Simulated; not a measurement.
# AlGe+ (singlet): one geometry, many settings at distance Ge1–Al2 = 3.130 Å

What do other methods and options give for AlGe+ (singlet) at this geometry, and how long do they take?

The runs use an electronic-structure code, Gaussian basis; the settings change from run to run.

17 further runs of the same task are left out: 15 that didn't finish, 2 set aside as unsound or not needed.

### Step 1. What is computed

The geometry derives from a PBE0/def2-TZVP stationary point (not a proven minimum). One bond is set to the value named and the two fragments are kept rigid. No spin-orbit coupling is included. The filled d shell of Ge may be among the frozen orbitals whatever the setting's name suggests; the logs give the count.

2 atoms, charge 1, spin multiplicity 1.

Atoms are counted from 1 here; the program's logs count them from 0.

No contacts short enough for the rule that draws bonds.

### Step 2. BCCD/aug-cc-pVDZ

File in.yaml:

```yaml
crystal:
  periodic: [false, false, false]
  atoms:
    - {symbol: Ge, position_ang: [0.000000, 0.000000, 0.000000]}
    - {symbol: Al, position_ang: [0.000000, 0.000000, 3.129900]}
basis:
  gaussian: {orbitals: aug-cc-pVDZ, fitting: {mean_field: def2-universal-jkfit}, point_charges: [{charge: 0.50, position_ang: [3.007, -0.338, 0.949]}]}
total_charge: 1
magnetization: {spin_polarized: false}
hamiltonian: {xc: {name: B3LYP}}
correlation: {method: bccd, electrons: outside_noble_gas, diis_vectors: 4}
scf: {lower_state_search: full}
```

Run with:

```console
> dft run in.yaml --threads 1 --pin off --events-out ev --progress --plain --max-ram 2393MiB
```

The log of the run, cut to the lines that bear on the results:

```text
Functional definition: B3LYP
  name "B3LYP"
  cite "Stephens, Devlin, Chabalowski & Frisch, J. Phys. Chem. 98, 11623 (1994) doi:10.1021/j100096a001"
  cite "Becke, Phys. Rev. A 38, 3098 (1988) doi:10.1103/PhysRevA.38.3098"
  cite "Lee, Yang & Parr, Phys. Rev. B 37, 785 (1988) doi:10.1103/PhysRevB.37.785"
  cite "Vosko, Wilk & Nusair, Can. J. Phys. 58, 1200 (1980) doi:10.1139/p80-159"
[...]
394 factors; integrals over basis functions are off by at most 1.8e-1 eV
[...]
mean field -63104.49944796 eV, -2319.0475809465 hartree, gradient 3.2e-6 eV, S^2 0.000000; 8 other end points of the search recorded, 0 dependent functions left out; unrestricted orbitals would lower it
[...]
unrestricted determinant -63046.41706345 eV, -2316.9130926853 hartree, S^2 1.0772
19 core orbitals not correlated: weight in the atoms' cores, before any rotation towards them, 1.000 or more for the frozen orbitals, at most 0.000 for the correlated occupied ones
reference -63044.91869361 eV, -2316.8580286096 hartree; 3, 3 occupied and 41, 41 virtual orbitals, 394 factors
second order -2.47279456 eV of doubles, -0.14392937 eV of singles
cycle   1  -3.15174133 eV  change   -5.4e-1 eV  update   8.9e-2
[...]
cycle  26  -3.52666992 eV  change   -1.3e-6 eV  update   5.2e-6
Total energy: -63048.44536354 eV, -2316.9876313388 hartree
```

Wall time 6 s (1 thread of Arm Neoverse V1, shared host).

From the report: correlation -3.5267 eV; largest double amplitude 0.24.

### Step 3. BCCD/cc-pVDZ

File in.yaml:

```yaml
crystal:
  periodic: [false, false, false]
  atoms:
    - {symbol: Ge, position_ang: [0.000000, 0.000000, 0.000000]}
    - {symbol: Al, position_ang: [0.000000, 0.000000, 3.129900]}
basis:
  gaussian: {orbitals: cc-pVDZ}
total_charge: 1
magnetization: {spin_polarized: false}
hamiltonian: {xc: {name: PBE}}
correlation: {method: bccd, electrons: valence}
accuracy: high
output: {forces: true}
```

Launched as before.

The log of the run, cut to the lines that bear on the results:

```text
Functional definition: PBE
  name "PBE"
  cite "Perdew, Burke & Ernzerhof, Phys. Rev. Lett. 77, 3865 (1996) doi:10.1103/PhysRevLett.77.3865"
  parent pbe
[...]
836 factors; integrals over basis functions are off by at most 4.4e-9 eV
[...]
mean field -63092.21016790 eV, -2318.5959582342 hartree, gradient 9.7e-9 eV, S^2 0.000000; 10 other end points of the search recorded, 0 dependent functions left out; unrestricted orbitals would lower it
[...]
unrestricted determinant -63048.03757299 eV, -2316.9726453126 hartree, S^2 1.0739
14 core orbitals not correlated: weight in the atoms' cores, before any rotation towards them, 1.000 or more for the frozen orbitals, at most 0.000 for the correlated occupied ones
reference -63046.76048768 eV, -2316.9257132931 hartree; 8, 8 occupied and 23, 23 virtual orbitals, 836 factors
second order -2.88513651 eV of doubles, -0.38236224 eV of singles
cycle   1  -3.71245188 eV  change   -4.6e-1 eV  update   8.8e-2
[...]
cycle  30  -4.05899508 eV  change  -7.1e-10 eV  update  9.9e-10
[...]
Total energy: -63050.81948276 eV, -2317.0748786110 hartree
Atom 0 at     0.000000     0.000000     0.000000 Å, force    -0.000000     0.000000    -0.016793 eV/Å
Atom 1 at     0.000000     0.000000     3.129900 Å, force    -0.000000    -0.000000     0.016793 eV/Å
Dipole moment:    -0.000000    -0.000000     0.637446 e Å
```

Run time: 14 s. Hardware: 1 thread of Arm Neoverse V1, shared host.

From the report: correlation -4.0590 eV; largest double amplitude 0.12.

### Step 4. CASSCF(2,8)/cc-pVDZ

File in.yaml:

```yaml
crystal:
  periodic: [false, false, false]
  atoms:
    - {symbol: Ge, position_ang: [0.000000, 0.000000, 0.000000]}
    - {symbol: Al, position_ang: [0.000000, 0.000000, 3.129900]}
basis:
  gaussian: {orbitals: cc-pVDZ}
total_charge: 1
correlation: {active_space: {window: {electrons: 2, orbitals: 8}}}
scf: {lower_state_search: off}
```

The command is unchanged.

The log of the run:

```text
Functional definition: HF
  name "HF"
  cite "Fock, Z. Phys. 61, 126 (1930) doi:10.1007/BF01340294"
  parent pbe
  exchange = exact_x
  correlation = 0
these checks for a lower state are left out or cut short: stability, starts, cluster_reference, orbital_swaps, neighbouring_geometries, increment
511 factors; integrals over basis functions are off by at most 9.9e-4 eV
mean field evaluation 1: about -63047.1520 eV, gradient 4.5e0 eV
mean field evaluation 2: about -63047.1628 eV, gradient 4.5e0 eV
mean field evaluation 4: about -63047.2875 eV, gradient 4.0e-1 eV
mean field evaluation 8: about -63047.2889 eV, gradient 1.3e-4 eV
mean field -63047.28889101 eV, -2316.9451317574 hartree, gradient 1.9e-6 eV, S^2 0.000000; 0 other end points of the search recorded, 0 dependent functions left out
reference -63047.28889101 eV, -2316.9451317574 hartree; 22, 22 occupied and 23, 23 virtual orbitals, 511 factors
state -63047.98901954 eV, -2316.9708610063 hartree
Total energy: -63047.98901954 eV, -2316.9708610063 hartree
Checks for a lower state left out: stability, starts, cluster_reference, orbital_swaps, neighbouring_geometries, increment
```

Wall time 2.5 s (1 thread of Arm Neoverse V1, shared host).

From the report: 64 determinants; active occupations 1.93, 0.03, 0.03, 0.01, 0.00, 0.00, 0.00, 0.00.

### Step 5. BCCD on RHF/x2c-TZVPPall

File in.yaml:

```yaml
crystal:
  periodic: [false, false, false]
  atoms:
    - {symbol: Ge, position_ang: [0.000000, 0.000000, 0.000000]}
    - {symbol: Al, position_ang: [0.000000, 0.000000, 3.129900]}
basis:
  gaussian: {orbitals: x2c-TZVPPall}
total_charge: 1
magnetization: {spin_polarized: false}
correlation: {method: bccd, electrons: outside_noble_gas}
output: {forces: true}
```

Launched as before.

The log of the run, cut to the lines that bear on the results:

```text
Functional definition: HF
  name "HF"
  cite "Fock, Z. Phys. 61, 126 (1930) doi:10.1007/BF01340294"
  parent pbe
[...]
570 factors; integrals over basis functions are off by at most 7.5e-4 eV
[...]
mean field -63651.55500831 eV, -2339.1515019818 hartree, gradient 2.3e-6 eV, S^2 0.000000; 13 other end points of the search recorded, 0 dependent functions left out; unrestricted orbitals would lower it
determinant -63651.55500831 eV, -2339.1515019818 hartree, with singles and doubles -63655.19551697 eV, -2339.2852882073 hartree
determinant -63650.43222835 eV, -2339.1102405792 hartree, with singles and doubles -63654.20317129 eV, -2339.2488201765 hartree
determinant -63638.76813297 eV, -2338.6815929804 hartree, with singles and doubles -63649.04569321 eV, -2339.0592863526 hartree
[...]
determinant -63650.43222835 eV, -2339.1102405792 hartree, with singles and doubles -63654.13853281 eV, -2339.2464447558 hartree
determinant -63638.76813297 eV, -2338.6815929804 hartree, with singles and doubles -63649.09019031 eV, -2339.0609215909 hartree
19 core orbitals not correlated: weight in the atoms' cores, before any rotation towards them, 1.000 or more for the frozen orbitals, at most 0.000 for the correlated occupied ones
reference -63651.55500831 eV, -2339.1515019818 hartree; 3, 3 occupied and 68, 68 virtual orbitals, 570 factors
second order -2.67390645 eV of doubles, -0.00000000 eV of singles
cycle   1  -3.54636676 eV  change    9.8e-4 eV  update   4.2e-3
[...]
cycle  12  -3.54758053 eV  change   -5.3e-8 eV  update   3.8e-7
[...]
Total energy: -63655.10258884 eV, -2339.2818731617 hartree
Relativity: scalar
Atom 0 at     0.000000     0.000000     0.000000 Å, force    -0.000000    -0.000000     0.070291 eV/Å
Atom 1 at     0.000000     0.000000     3.129900 Å, force     0.000000     0.000000    -0.070292 eV/Å
Dipole moment:    -0.000000     0.000000     0.639293 e Å
```

It took 12 s on 1 thread of Arm Neoverse V1, shared host; peak memory 0.28 GiB.

From the report: correlation -3.5476 eV; largest double amplitude 0.12.

### Step 6. CASSCF(6,7)/cc-pVDZ

File in.yaml:

```yaml
crystal:
  periodic: [false, false, false]
  atoms:
    - {symbol: Ge, position_ang: [0.000000, 0.000000, 0.000000]}
    - {symbol: Al, position_ang: [0.000000, 0.000000, 3.129900]}
basis:
  gaussian: {orbitals: cc-pVDZ}
total_charge: 1
correlation: {active_space: {window: {electrons: 6, orbitals: 7}}}
output: {forces: true}
```

Launched as before.

The log of the run, cut to the lines that bear on the results:

```text
Functional definition: HF
  name "HF"
  cite "Fock, Z. Phys. 61, 126 (1930) doi:10.1007/BF01340294"
  parent pbe
[...]
511 factors; integrals over basis functions are off by at most 9.9e-4 eV
[...]
mean field -63047.28889101 eV, -2316.9451317574 hartree, gradient 1.9e-6 eV, S^2 0.000000; 10 other end points of the search recorded, 0 dependent functions left out
reference -63047.28889101 eV, -2316.9451317574 hartree; 22, 22 occupied and 23, 23 virtual orbitals, 511 factors
state -63048.88061090 eV, -2317.0036263845 hartree
[...]
Total energy: -63048.88061090 eV, -2317.0036263845 hartree
Atom 0 at     0.000000     0.000000     0.000000 Å, force     0.000000     0.000000     0.046452 eV/Å
Atom 1 at     0.000000     0.000000     3.129900 Å, force    -0.000000    -0.000000    -0.046452 eV/Å
Dipole moment:     0.000000    -0.000000     0.679720 e Å
```

It took 11 s on 1 thread of Arm Neoverse V1, shared host.

From the report: 1,225 determinants; active occupations 2.00, 1.91, 1.88, 0.06, 0.06, 0.05, 0.05.

### Step 7. BCCD(T) on UHF/def2-SVP

File in.yaml:

```yaml
crystal:
  periodic: [false, false, false]
  atoms:
    - {symbol: Ge, position_ang: [0.000000, 0.000000, 0.000000]}
    - {symbol: Al, position_ang: [0.000000, 0.000000, 3.129900]}
basis:
  gaussian: {orbitals: def2-SVP}
total_charge: 1
magnetization: {spin_polarized: true, initial_magnetization: 0}
correlation: {method: bccd_t, electrons: valence}
output: {forces: true}
```

Same command.

The log of the run, cut to the lines that bear on the results:

```text
Functional definition: HF
  name "HF"
  cite "Fock, Z. Phys. 61, 126 (1930) doi:10.1007/BF01340294"
  parent pbe
[...]
471 factors; integrals over basis functions are off by at most 7.1e-4 eV
[...]
mean field -63039.39383059 eV, -2316.6549936382 hartree, gradient 2.2e-6 eV, S^2 1.076217; 24 other end points of the search recorded, 0 dependent functions left out
determinant -63039.39383059 eV, -2316.6549936382 hartree, with singles and doubles -63045.29499481 eV, -2316.8718574235 hartree
determinant -63038.66115469 eV, -2316.6280682955 hartree, with singles and doubles -63045.07570069 eV, -2316.8637985133 hartree
determinant -63038.60487714 eV, -2316.6260001339 hartree, with singles and doubles -63044.66811761 eV, -2316.8488201114 hartree
determinant -63037.66558257 eV, -2316.5914816951 hartree, with singles and doubles -63043.74714790 eV, -2316.8149750989 hartree
[...]
14 core orbitals not correlated: weight in the atoms' cores, before any rotation towards them, 1.000 or more for the frozen orbitals, at most 0.000 for the correlated occupied ones
reference -63039.39383059 eV, -2316.6549936382 hartree; 8, 8 occupied and 28, 28 virtual orbitals, 471 factors
second order -5.32899633 eV of doubles, -0.00000000 eV of singles
cycle   1  -5.89804332 eV  change    1.4e-2 eV  update   6.9e-3
[...]
cycle   2  -5.89650399 eV  change   -6.4e-8 eV  update   4.4e-8
perturbative correction -0.23265652 eV, -0.0085499695 hartree
WARN: the results are in doubt because among natural orbitals full CI differs from the method by +0.567 eV
[...]
Total energy: -63045.52299109 eV, -2316.8802361323 hartree
Atom 0 at     0.000000     0.000000     0.000000 Å, force    -0.000000     0.000000     0.294896 eV/Å
Atom 1 at     0.000000     0.000000     3.129900 Å, force     0.000000    -0.000000    -0.294896 eV/Å
Dipole moment:     0.000000    -0.000000     1.118966 e Å
In doubt: among natural orbitals full CI differs from the method by +0.567 eV
```

It took 31 s on 1 thread of Arm Neoverse V1, shared host.

From the report: ⟨S²⟩ of the determinant 1.076 (pure singlet: 0.00); correlation -6.1292 eV; largest double amplitude 0.14. The determinant is far from a pure spin state, so its energy mixes those of several spin states (harmless only where they are near-degenerate, as at dissociation). The program marks this result as in doubt; its last lines say why.

### Step 8. All runs side by side

Where basis and cores are those of an earlier FCI/cc-pVDZ run (-63050.6077 eV), and the state is the same kind, the miss against it is given. † marks a result that the program doubts.

| level | correlated | functions | energy (eV) | from FCI (meV) | time |
| --- | --- | --- | --- | --- | --- |
| BCCD/aug-cc-pVDZ (beside a point charge, on B3LYP orbitals) | outside noble gas | 63 | -63048.4454 |  | 6 s |
| BCCD/cc-pVDZ (on PBE orbitals) | valence | 45 | -63050.8195 |  | 14 s |
| CASSCF(2,8)/cc-pVDZ |  | 45 | -63047.9890 | 2618.7 | 2.5 s |
| BCCD on RHF/x2c-TZVPPall | outside noble gas | 90 | -63655.1026 |  | 12 s |
| CASSCF(6,7)/cc-pVDZ |  | 45 | -63048.8806 | 1727.1 | 11 s |
| BCCD(T) on UHF/def2-SVP † | valence | 50 | -63045.5230 |  | 31 s |

### Step 9. Results

```
quantity                            value
    runs                                6
quickest       CASSCF(2,8)/cc-pVDZ, 2.5 s
 slowest  BCCD(T) on UHF/def2-SVP †, 31 s
```

In words: Total energies in different bases, with other cores or another treatment of relativity can't be set against each other. BCCD(T) on UHF/def2-SVP † took 12 times as long as CASSCF(2,8)/cc-pVDZ; the jobs differ in more than the method. Hartree-Fock, CASSCF and CASCI lack dynamic correlation by design.
